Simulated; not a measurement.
# GaSiO (quartet): PBE, r2SCAN, PBE0, B3LYP, CAM-B3LYP, wB97M-V over vertical spin and charge gaps and displaced geometries, cc-pVDZ

How well do these functionals follow the top wave-function level for GaSiO (quartet) over vertical spin and charge gaps and displaced geometries?

The runs use an electronic-structure code, Gaussian basis; cc-pVDZ, all electrons in the functionals.

To be run: PBE, r2SCAN, PBE0, B3LYP, CAM-B3LYP, wB97M-V, at charge 0, quartet; charge 0, doublet; charge 0, sextet; charge 1, triplet; charge 1, quintet; displaced geometry v1; displaced geometry v2 (not every functional at every point).

47 further runs of the same task are left out: 7 for a known fault of the program, 29 that didn't finish, 11 set aside as unsound or not needed.

**1. The geometry**

The geometry is a PBE0/def2-TZVP stationary point (not a proven minimum). No spin-orbit coupling is included. The filled d shell of Ga may be among the frozen orbitals whatever the setting's name suggests; the logs give the count.

3 atoms, charge 0, spin multiplicity 4.

Atoms are counted from 1 here; the program's logs count them from 0.

Bond lengths: O1–Ga2 1.670 Å, Ga2–Si3 2.328 Å. Angles: O1–Ga2–Si3 180.0°.

No dispersion term is added; wB97M-V holds VV10 nonlocal correlation. B3LYP takes the VWN-RPA correlation.

The geometry shown and the zero of energy belong to the point charge 0, quartet. The yardstick, UCCSD(T), and other wave-function levels (R restricted, U unrestricted, valence and pair active spaces) come from earlier runs.

**2. PBE, charge 0, quartet**

Contents of in.yaml:

```yaml
crystal:
  periodic: [false, false, false]
  atoms:
    - {symbol: O, position_ang: [0.000000, 0.000000, -1.889360]}
    - {symbol: Ga, position_ang: [0.000000, 0.000000, -0.219260]}
    - {symbol: Si, position_ang: [0.000000, 0.000000, 2.108620]}
basis:
  gaussian: {orbitals: cc-pVDZ}
magnetization: {spin_polarized: true, initial_magnetization: 3}
hamiltonian: {xc: {name: PBE}}
output: {orbitals: {seedname: orbitals}}
```

Command:

```console
> dft run in.yaml --threads 1 --pin off --events-out ev --progress --plain --max-ram 2393MiB
```

What it wrote, shortened:

```text
Functional definition: PBE
  name "PBE"
  cite "Perdew, Burke & Ernzerhof, Phys. Rev. Lett. 77, 3865 (1996) doi:10.1103/PhysRevLett.77.3865"
  parent pbe
[...]
751 factors; their error is unknown
[...]
mean field -62284.32865602 eV, -2288.9068602745 hartree, gradient 3.5e-6 eV, S^2 3.756006; 4 other end points of the search recorded, 0 dependent functions left out
reference -62284.32868936 eV, -2288.9068614999 hartree; 28, 25 occupied and 31, 34 virtual orbitals, 751 factors
Total energy: -62284.32868936 eV, -2288.9068614999 hartree
```

Wall time 11 s (1 thread of AMD EPYC, shared host).

From the report: ⟨S²⟩ of the determinant 3.756 (pure quartet: 3.75).

**3. PBE, charge 0, sextet**

in.yaml: that of step 2 with these lines changed.

```diff
@@ -8,3 +8,3 @@
   gaussian: {orbitals: cc-pVDZ}
-magnetization: {spin_polarized: true, initial_magnetization: 3}
+magnetization: {spin_polarized: true, initial_magnetization: 5}
 hamiltonian: {xc: {name: PBE}}
```

Same command.

What it wrote, shortened:

```text
Functional definition: PBE
  name "PBE"
  cite "Perdew, Burke & Ernzerhof, Phys. Rev. Lett. 77, 3865 (1996) doi:10.1103/PhysRevLett.77.3865"
  parent pbe
[...]
751 factors; their error is unknown
[...]
mean field -62279.77475511 eV, -2288.7395075027 hartree, gradient 1.4e-5 eV, S^2 8.752128; 14 other end points of the search recorded, 0 dependent functions left out
reference -62279.77478797 eV, -2288.7395087102 hartree; 29, 24 occupied and 30, 35 virtual orbitals, 751 factors
Total energy: -62279.77478797 eV, -2288.7395087102 hartree
```

It took 30 s on 1 thread of AMD EPYC, shared host.

From the report: ⟨S²⟩ of the determinant 8.752 (pure sextet: 8.75).

From charge 0, quartet: +4.554 eV.

**4. PBE, charge 1, quintet**

in.yaml: that of step 3 with these lines changed.

```diff
@@ -8,3 +8,4 @@
   gaussian: {orbitals: cc-pVDZ}
-magnetization: {spin_polarized: true, initial_magnetization: 5}
+total_charge: 1
+magnetization: {spin_polarized: true, initial_magnetization: 4}
 hamiltonian: {xc: {name: PBE}}
```

Launched as before.

What it wrote, shortened:

```text
Functional definition: PBE
  name "PBE"
  cite "Perdew, Burke & Ernzerhof, Phys. Rev. Lett. 77, 3865 (1996) doi:10.1103/PhysRevLett.77.3865"
  parent pbe
[...]
751 factors; their error is unknown
[...]
mean field -62274.34324452 eV, -2288.5399031701 hartree, gradient 1.9e-5 eV, S^2 6.003604; 8 other end points of the search recorded, 0 dependent functions left out
reference -62274.34328314 eV, -2288.5399045896 hartree; 28, 24 occupied and 31, 35 virtual orbitals, 751 factors
Total energy: -62274.34328314 eV, -2288.5399045896 hartree
```

It took 24 s on 1 thread of AMD EPYC, shared host.

From the report: ⟨S²⟩ of the determinant 6.004 (pure quintet: 6.00).

From charge 0, quartet: +9.985 eV.

**5. PBE, displaced geometry v1**

Contents of in.yaml:

```yaml
crystal:
  periodic: [false, false, false]
  atoms:
    - {symbol: O, position_ang: [-0.015433, -0.009008, -1.867720]}
    - {symbol: Ga, position_ang: [-0.016266, -0.025151, -0.208773]}
    - {symbol: Si, position_ang: [0.031698, 0.034159, 2.076493]}
basis:
  gaussian: {orbitals: cc-pVDZ}
magnetization: {spin_polarized: true, initial_magnetization: 3}
hamiltonian: {xc: {name: PBE}}
output: {orbitals: {seedname: orbitals}}
```

Same command.

What it wrote, shortened:

```text
Functional definition: PBE
  name "PBE"
  cite "Perdew, Burke & Ernzerhof, Phys. Rev. Lett. 77, 3865 (1996) doi:10.1103/PhysRevLett.77.3865"
  parent pbe
[...]
751 factors; their error is unknown
[...]
mean field -62284.30194147 eV, -2288.9058785330 hartree, gradient 1.1e-5 eV, S^2 3.755859; 6 other end points of the search recorded, 0 dependent functions left out
reference -62284.30197488 eV, -2288.9058797608 hartree; 28, 25 occupied and 31, 34 virtual orbitals, 751 factors
Total energy: -62284.30197488 eV, -2288.9058797608 hartree
```

Wall time 20 s (1 thread of AMD EPYC, shared host).

From the report: ⟨S²⟩ of the determinant 3.756 (pure quartet: 3.75).

From charge 0, quartet: +0.027 eV.

**6. PBE, displaced geometry v2**

Contents of in.yaml:

```yaml
crystal:
  periodic: [false, false, false]
  atoms:
    - {symbol: O, position_ang: [0.084376, 0.005225, -1.894362]}
    - {symbol: Ga, position_ang: [-0.080498, 0.013599, -0.212669]}
    - {symbol: Si, position_ang: [-0.003878, -0.018825, 2.107031]}
basis:
  gaussian: {orbitals: cc-pVDZ}
magnetization: {spin_polarized: true, initial_magnetization: 3}
hamiltonian: {xc: {name: PBE}}
output: {orbitals: {seedname: orbitals}}
```

The command is unchanged.

What it wrote, shortened:

```text
Functional definition: PBE
  name "PBE"
  cite "Perdew, Burke & Ernzerhof, Phys. Rev. Lett. 77, 3865 (1996) doi:10.1103/PhysRevLett.77.3865"
  parent pbe
[...]
751 factors; their error is unknown
[...]
mean field -62284.33294175 eV, -2288.9070177720 hartree, gradient 3.5e-6 eV, S^2 3.756574; 7 other end points of the search recorded, 0 dependent functions left out
reference -62284.33297506 eV, -2288.9070189961 hartree; 28, 25 occupied and 31, 34 virtual orbitals, 751 factors
Total energy: -62284.33297506 eV, -2288.9070189961 hartree
```

It took 25 s on 1 thread of AMD EPYC, shared host.

From the report: ⟨S²⟩ of the determinant 3.757 (pure quartet: 3.75).

From charge 0, quartet: -0.004 eV.

**7. r2SCAN, charge 0, quartet**

Contents of in.yaml:

```yaml
crystal:
  periodic: [false, false, false]
  atoms:
    - {symbol: O, position_ang: [0.000000, 0.000000, -1.889360]}
    - {symbol: Ga, position_ang: [0.000000, 0.000000, -0.219260]}
    - {symbol: Si, position_ang: [0.000000, 0.000000, 2.108620]}
basis:
  gaussian: {orbitals: cc-pVDZ}
magnetization: {spin_polarized: true, initial_magnetization: 3}
hamiltonian: {xc: {name: r2SCAN}}
```

Same command.

What it wrote, shortened:

```text
Functional definition: r2SCAN
  name "r2SCAN"
  cite "Furness, Kaplan, Ning, Perdew & Sun, J. Phys. Chem. Lett. 11, 8208 (2020) doi:10.1021/acs.jpclett.0c02405"
  cite "Furness, Kaplan, Ning, Perdew & Sun, J. Phys. Chem. Lett. 11, 9248 (2020) doi:10.1021/acs.jpclett.0c03077"
  parent r2scan
[...]
751 factors; their error is unknown
[...]
mean field -62296.13818974 eV, -2289.3408526341 hartree, gradient 1.8e-5 eV, S^2 3.764717; 4 other end points of the search recorded, 0 dependent functions left out
reference -62296.13820322 eV, -2289.3408531291 hartree; 28, 25 occupied and 31, 34 virtual orbitals, 751 factors
Total energy: -62296.13820322 eV, -2289.3408531291 hartree
```

It took 33 s on 1 thread of AMD EPYC, shared host.

From the report: ⟨S²⟩ of the determinant 3.765 (pure quartet: 3.75).

**8. r2SCAN, charge 0, sextet**

in.yaml: that of step 7 with these lines changed.

```diff
@@ -8,3 +8,3 @@
   gaussian: {orbitals: cc-pVDZ}
-magnetization: {spin_polarized: true, initial_magnetization: 3}
+magnetization: {spin_polarized: true, initial_magnetization: 5}
 hamiltonian: {xc: {name: r2SCAN}}
```

Same command.

What it wrote, shortened:

```text
Functional definition: r2SCAN
  name "r2SCAN"
  cite "Furness, Kaplan, Ning, Perdew & Sun, J. Phys. Chem. Lett. 11, 8208 (2020) doi:10.1021/acs.jpclett.0c02405"
  cite "Furness, Kaplan, Ning, Perdew & Sun, J. Phys. Chem. Lett. 11, 9248 (2020) doi:10.1021/acs.jpclett.0c03077"
  parent r2scan
[...]
751 factors; their error is unknown
[...]
mean field -62291.85706187 eV, -2289.1835240863 hartree, gradient 7.4e-6 eV, S^2 8.755305; 8 other end points of the search recorded, 0 dependent functions left out
reference -62291.85707482 eV, -2289.1835245623 hartree; 29, 24 occupied and 30, 35 virtual orbitals, 751 factors
Total energy: -62291.85707482 eV, -2289.1835245623 hartree
```

It took 79 s on 1 thread of AMD EPYC, shared host.

From the report: ⟨S²⟩ of the determinant 8.755 (pure sextet: 8.75).

From charge 0, quartet: +4.281 eV.

**9. r2SCAN, charge 1, quintet**

in.yaml: that of step 8 with these lines changed.

```diff
@@ -8,3 +8,5 @@
   gaussian: {orbitals: cc-pVDZ}
-magnetization: {spin_polarized: true, initial_magnetization: 5}
+total_charge: 1
+magnetization: {spin_polarized: true, initial_magnetization: 4}
 hamiltonian: {xc: {name: r2SCAN}}
+output: {forces: true}
```

The command is unchanged.

What it wrote:

```text
Functional definition: r2SCAN
  name "r2SCAN"
  cite "Furness, Kaplan, Ning, Perdew & Sun, J. Phys. Chem. Lett. 11, 8208 (2020) doi:10.1021/acs.jpclett.0c02405"
  cite "Furness, Kaplan, Ning, Perdew & Sun, J. Phys. Chem. Lett. 11, 9248 (2020) doi:10.1021/acs.jpclett.0c03077"
  parent r2scan
  parameter k0 = 0.174
  parameter k1 = 0.065
  parameter a1 = 4.9479
  exchange = r2scan_x(k0 = k0, k1 = k1, a1 = a1)
  correlation = r2scan_c
751 factors; their error is unknown
mean field evaluation 1: about -62249.7360 eV, gradient 7.9e1 eV
mean field evaluation 2: about -61847.8989 eV, gradient 1.6e2 eV
mean field evaluation 4: about -62222.4296 eV, gradient 7.7e1 eV
mean field evaluation 8: about -62286.4240 eV, gradient 1.9e0 eV
mean field evaluation 16: about -62286.4282 eV, gradient 6.8e-4 eV
mean field evaluation 32: about -62284.6211 eV, gradient 4.2e-2 eV
mean field evaluation 64: about -62286.1167 eV, gradient 7.5e0 eV
mean field -62286.42823633 eV, -2288.9840184279 hartree, gradient 2.5e-5 eV, S^2 6.007559; 6 other end points of the search recorded, 0 dependent functions left out
the calculation of the forces begins
reference -62286.42825081 eV, -2288.9840189599 hartree; 28, 24 occupied and 31, 35 virtual orbitals, 751 factors
Total energy: -62286.42825081 eV, -2288.9840189599 hartree
Atom 0 at     0.000000     0.000000    -1.889360 Å, force     0.000000     0.000000    -4.582252 eV/Å
Atom 1 at     0.000000     0.000000    -0.219260 Å, force     0.000000    -0.000000     5.321912 eV/Å
Atom 2 at     0.000000     0.000000     2.108620 Å, force     0.000000     0.000000    -0.739660 eV/Å
Dipole moment:     0.000000     0.000000     0.725547 e Å
```

Run time: 50 s. Hardware: 1 thread of AMD EPYC, shared host.

From the report: ⟨S²⟩ of the determinant 6.008 (pure quintet: 6.00).

From charge 0, quartet: +9.710 eV.

**10. r2SCAN, displaced geometry v1**

Contents of in.yaml:

```yaml
crystal:
  periodic: [false, false, false]
  atoms:
    - {symbol: O, position_ang: [-0.015433, -0.009008, -1.867720]}
    - {symbol: Ga, position_ang: [-0.016266, -0.025151, -0.208773]}
    - {symbol: Si, position_ang: [0.031698, 0.034159, 2.076493]}
basis:
  gaussian: {orbitals: cc-pVDZ}
magnetization: {spin_polarized: true, initial_magnetization: 3}
hamiltonian: {xc: {name: r2SCAN}}
output: {forces: true}
```

Same command.

What it wrote:

```text
Functional definition: r2SCAN
  name "r2SCAN"
  cite "Furness, Kaplan, Ning, Perdew & Sun, J. Phys. Chem. Lett. 11, 8208 (2020) doi:10.1021/acs.jpclett.0c02405"
  cite "Furness, Kaplan, Ning, Perdew & Sun, J. Phys. Chem. Lett. 11, 9248 (2020) doi:10.1021/acs.jpclett.0c03077"
  parent r2scan
  parameter k0 = 0.174
  parameter k1 = 0.065
  parameter a1 = 4.9479
  exchange = r2scan_x(k0 = k0, k1 = k1, a1 = a1)
  correlation = r2scan_c
751 factors; their error is unknown
mean field evaluation 1: about -62285.2482 eV, gradient 4.8e1 eV
mean field evaluation 2: about -62047.2686 eV, gradient 1.4e2 eV
mean field evaluation 4: about -62261.6534 eV, gradient 6.5e1 eV
mean field evaluation 8: about -62294.7895 eV, gradient 1.4e1 eV
mean field evaluation 16: about -62296.1272 eV, gradient 3.2e-4 eV
mean field evaluation 32: about -62295.3774 eV, gradient 2.6e0 eV
mean field -62296.12722312 eV, -2289.3404496182 hartree, gradient 1.6e-5 eV, S^2 3.764132; 6 other end points of the search recorded, 0 dependent functions left out
the calculation of the forces begins
reference -62296.12723659 eV, -2289.3404501130 hartree; 28, 25 occupied and 31, 34 virtual orbitals, 751 factors
Total energy: -62296.12723659 eV, -2289.3404501130 hartree
Atom 0 at    -0.015433    -0.009008    -1.867720 Å, force    -0.016321    -0.019390    -0.866687 eV/Å
Atom 1 at    -0.016266    -0.025151    -0.208773 Å, force     0.023090     0.032916     0.609604 eV/Å
Atom 2 at     0.031698     0.034159     2.076493 Å, force    -0.006768    -0.013526     0.257082 eV/Å
Dipole moment:     0.001067    -0.005421     0.808444 e Å
```

Wall time 55 s (1 thread of AMD EPYC, shared host).

From the report: ⟨S²⟩ of the determinant 3.764 (pure quartet: 3.75).

From charge 0, quartet: +0.011 eV.

**11. r2SCAN, displaced geometry v2**

Contents of in.yaml:

```yaml
crystal:
  periodic: [false, false, false]
  atoms:
    - {symbol: O, position_ang: [0.084376, 0.005225, -1.894362]}
    - {symbol: Ga, position_ang: [-0.080498, 0.013599, -0.212669]}
    - {symbol: Si, position_ang: [-0.003878, -0.018825, 2.107031]}
basis:
  gaussian: {orbitals: cc-pVDZ}
magnetization: {spin_polarized: true, initial_magnetization: 3}
hamiltonian: {xc: {name: r2SCAN}}
output: {forces: true}
```

Same command.

What it wrote:

```text
Functional definition: r2SCAN
  name "r2SCAN"
  cite "Furness, Kaplan, Ning, Perdew & Sun, J. Phys. Chem. Lett. 11, 8208 (2020) doi:10.1021/acs.jpclett.0c02405"
  cite "Furness, Kaplan, Ning, Perdew & Sun, J. Phys. Chem. Lett. 11, 9248 (2020) doi:10.1021/acs.jpclett.0c03077"
  parent r2scan
  parameter k0 = 0.174
  parameter k1 = 0.065
  parameter a1 = 4.9479
  exchange = r2scan_x(k0 = k0, k1 = k1, a1 = a1)
  correlation = r2scan_c
751 factors; their error is unknown
mean field evaluation 1: about -62285.1452 eV, gradient 4.8e1 eV
mean field evaluation 2: about -62046.0719 eV, gradient 1.4e2 eV
mean field evaluation 4: about -62257.8675 eV, gradient 6.7e1 eV
mean field evaluation 8: about -62294.9890 eV, gradient 1.3e1 eV
mean field evaluation 16: about -62296.1302 eV, gradient 1.1e-2 eV
mean field evaluation 32: about -62295.6552 eV, gradient 2.4e-4 eV
mean field evaluation 64: about -62295.5446 eV, gradient 2.4e0 eV
mean field -62296.13024986 eV, -2289.3405608488 hartree, gradient 1.9e-5 eV, S^2 3.766481; 7 other end points of the search recorded, 0 dependent functions left out
the calculation of the forces begins
reference -62296.13026323 eV, -2289.3405613400 hartree; 28, 25 occupied and 31, 34 virtual orbitals, 751 factors
Total energy: -62296.13026323 eV, -2289.3405613400 hartree
Atom 0 at     0.084376     0.005225    -1.894362 Å, force    -0.114186     0.014543     0.214380 eV/Å
Atom 1 at    -0.080498     0.013599    -0.212669 Å, force     0.183159    -0.024917    -0.171106 eV/Å
Atom 2 at    -0.003878    -0.018825     2.107031 Å, force    -0.068973     0.010374    -0.043275 eV/Å
Dipole moment:    -0.070214     0.002831     0.796045 e Å
```

It took 61 s on 1 thread of AMD EPYC, shared host.

From the report: ⟨S²⟩ of the determinant 3.766 (pure quartet: 3.75).

From charge 0, quartet: +0.008 eV.

**12. PBE0, charge 0, quartet**

Contents of in.yaml:

```yaml
crystal:
  periodic: [false, false, false]
  atoms:
    - {symbol: O, position_ang: [0.000000, 0.000000, -1.889360]}
    - {symbol: Ga, position_ang: [0.000000, 0.000000, -0.219260]}
    - {symbol: Si, position_ang: [0.000000, 0.000000, 2.108620]}
basis:
  gaussian: {orbitals: cc-pVDZ}
magnetization: {spin_polarized: true, initial_magnetization: 3}
hamiltonian: {xc: {name: PBE0}}
output: {orbitals: {seedname: orbitals}}
```

The command is unchanged.

What it wrote, shortened:

```text
Functional definition: PBE0
  name "PBE0"
  cite "Adamo & Barone, J. Chem. Phys. 110, 6158 (1999) doi:10.1063/1.478522"
  cite "Perdew, Burke & Ernzerhof, Phys. Rev. Lett. 77, 3865 (1996) doi:10.1103/PhysRevLett.77.3865"
  parent pbe
[...]
639 factors; integrals over basis functions are off by at most 7.3e-4 eV
[...]
mean field -62285.63961907 eV, -2288.9550372781 hartree, gradient 1.2e-5 eV, S^2 3.769273; 1 other end points of the search recorded, 0 dependent functions left out
reference -62285.63964433 eV, -2288.9550382061 hartree; 28, 25 occupied and 31, 34 virtual orbitals, 639 factors
Total energy: -62285.63964433 eV, -2288.9550382061 hartree
```

It took 12 s on 1 thread of AMD EPYC, shared host.

From the report: ⟨S²⟩ of the determinant 3.769 (pure quartet: 3.75).

The fields below are evaluated on a grid from the run's orbitals.

Frontier orbitals at PBE0/cc-pVDZ (alpha spin), with the share of their density that lies nearest to each atom:

| orbital | energy (eV) | lies on |
| --- | --- | --- |
| HOMO-1 | -6.75 | Si3 83 %; Ga2 9 %; O1 7 % |
| HOMO | -6.75 | Si3 83 %; Ga2 9 %; O1 7 % |
| LUMO | -1.35 | Si3 45 %; Ga2 39 %; O1 16 % |

ELF in a plane through or near 3 of the atoms.

Values, 10 rows by 14 columns:
```
0.00 0.00 0.00 0.00 0.00 0.00 0.01 0.02 0.03 0.08 0.12 0.06 0.01 0.00
0.00 0.00 0.00 0.01 0.03 0.06 0.11 0.13 0.16 0.39 0.54 0.40 0.09 0.00
0.00 0.00 0.00 0.11 0.25 0.27 0.25 0.27 0.35 0.64 0.79 0.68 0.23 0.01
0.00 0.00 0.05 0.47 0.72 0.46 0.20 0.21 0.56 0.73 0.72 0.83 0.42 0.03
0.00 0.00 0.10 0.71 0.73 0.51 0.46 0.47 0.56 0.15 0.54 0.55 0.51 0.05
0.00 0.00 0.11 0.74 0.18 0.50 0.64 0.63 0.54 0.35 0.80 0.41 0.52 0.05
0.00 0.00 0.08 0.63 0.85 0.49 0.20 0.21 0.58 0.39 0.20 0.76 0.48 0.04
0.00 0.00 0.02 0.28 0.49 0.41 0.25 0.25 0.49 0.74 0.85 0.79 0.33 0.02
0.00 0.00 0.00 0.06 0.15 0.19 0.22 0.24 0.27 0.57 0.73 0.60 0.18 0.01
0.00 0.00 0.00 0.00 0.00 0.02 0.04 0.05 0.08 0.21 0.31 0.20 0.03 0.00
```
The map spans 9.4 Å across and 5.2 Å up, centred on the molecule. Atoms in the plane (x, y in Å): O1 (-1.9, 0.0), Ga2 (-0.2, 0.0), Si3 (2.1, 0.0).

On the surface of density 0.002 e/bohr³ the electrostatic potential runs from -1.76 V near O1 to 1.83 V near Ga2.

The spin density lies nearest to Si3 73 %; O1 14 %; Ga2 13 %.

**13. PBE0, charge 0, sextet**

in.yaml: that of step 12 with these lines changed.

```diff
@@ -8,3 +8,3 @@
   gaussian: {orbitals: cc-pVDZ}
-magnetization: {spin_polarized: true, initial_magnetization: 3}
+magnetization: {spin_polarized: true, initial_magnetization: 5}
 hamiltonian: {xc: {name: PBE0}}
```

Same command.

What it wrote, shortened:

```text
Functional definition: PBE0
  name "PBE0"
  cite "Adamo & Barone, J. Chem. Phys. 110, 6158 (1999) doi:10.1063/1.478522"
  cite "Perdew, Burke & Ernzerhof, Phys. Rev. Lett. 77, 3865 (1996) doi:10.1103/PhysRevLett.77.3865"
  parent pbe
[...]
639 factors; integrals over basis functions are off by at most 7.3e-4 eV
[...]
mean field -62281.50631643 eV, -2288.8031412076 hartree, gradient 2.7e-6 eV, S^2 8.753571; 5 other end points of the search recorded, 0 dependent functions left out
reference -62281.50634098 eV, -2288.8031421099 hartree; 29, 24 occupied and 30, 35 virtual orbitals, 639 factors
Total energy: -62281.50634098 eV, -2288.8031421099 hartree
```

Run time: 23 s. Hardware: 1 thread of AMD EPYC, shared host.

From the report: ⟨S²⟩ of the determinant 8.754 (pure sextet: 8.75).

From charge 0, quartet: +4.133 eV.

The fields below are evaluated on a grid from the run's orbitals.

Frontier orbitals at PBE0/cc-pVDZ (alpha spin), with the share of their density that lies nearest to each atom:

| orbital | energy (eV) | lies on |
| --- | --- | --- |
| HOMO-1 | -6.36 | Si3 81 %; Ga2 16 % |
| HOMO | -3.41 | Si3 46 %; Ga2 38 %; O1 17 % |
| LUMO | -1.63 | Ga2 62 %; Si3 26 %; O1 12 % |

ELF in a plane through or near 3 of the atoms.

Ten even steps from '0' (0.00) to '9' (0.90):
```
0000000000000000001110000000
0000000000012100012221100000
0000000000123310124443211000
0000000100124431236765432100
0000001221234432247776543200
0000024554333332468887765310
0000146887432223588767876521
0000268999521222585114888631
0000279989625752572461699742
0000379815627572573893599852
0000379824627572563783599852
0000279999625752572571699742
0000268999522322585214888631
0000146887422223578767876521
0000024554333332468887765310
0000001221134432247776543200
0000000110124431236665432100
0000000000123310124443211000
0000000000012100012221100000
0000000000000000000110000000
```
The map spans 9.4 Å across and 5.2 Å up, centred on the molecule. Atoms in the plane (x, y in Å): O1 (-1.9, 0.0), Ga2 (-0.2, 0.0), Si3 (2.1, 0.0).

On the surface of density 0.002 e/bohr³ the electrostatic potential runs from -0.97 V near O1 to 1.31 V near Ga2.

The spin density lies nearest to Si3 54 %; O1 26 %; Ga2 20 %.

[end of part 1 of 3]
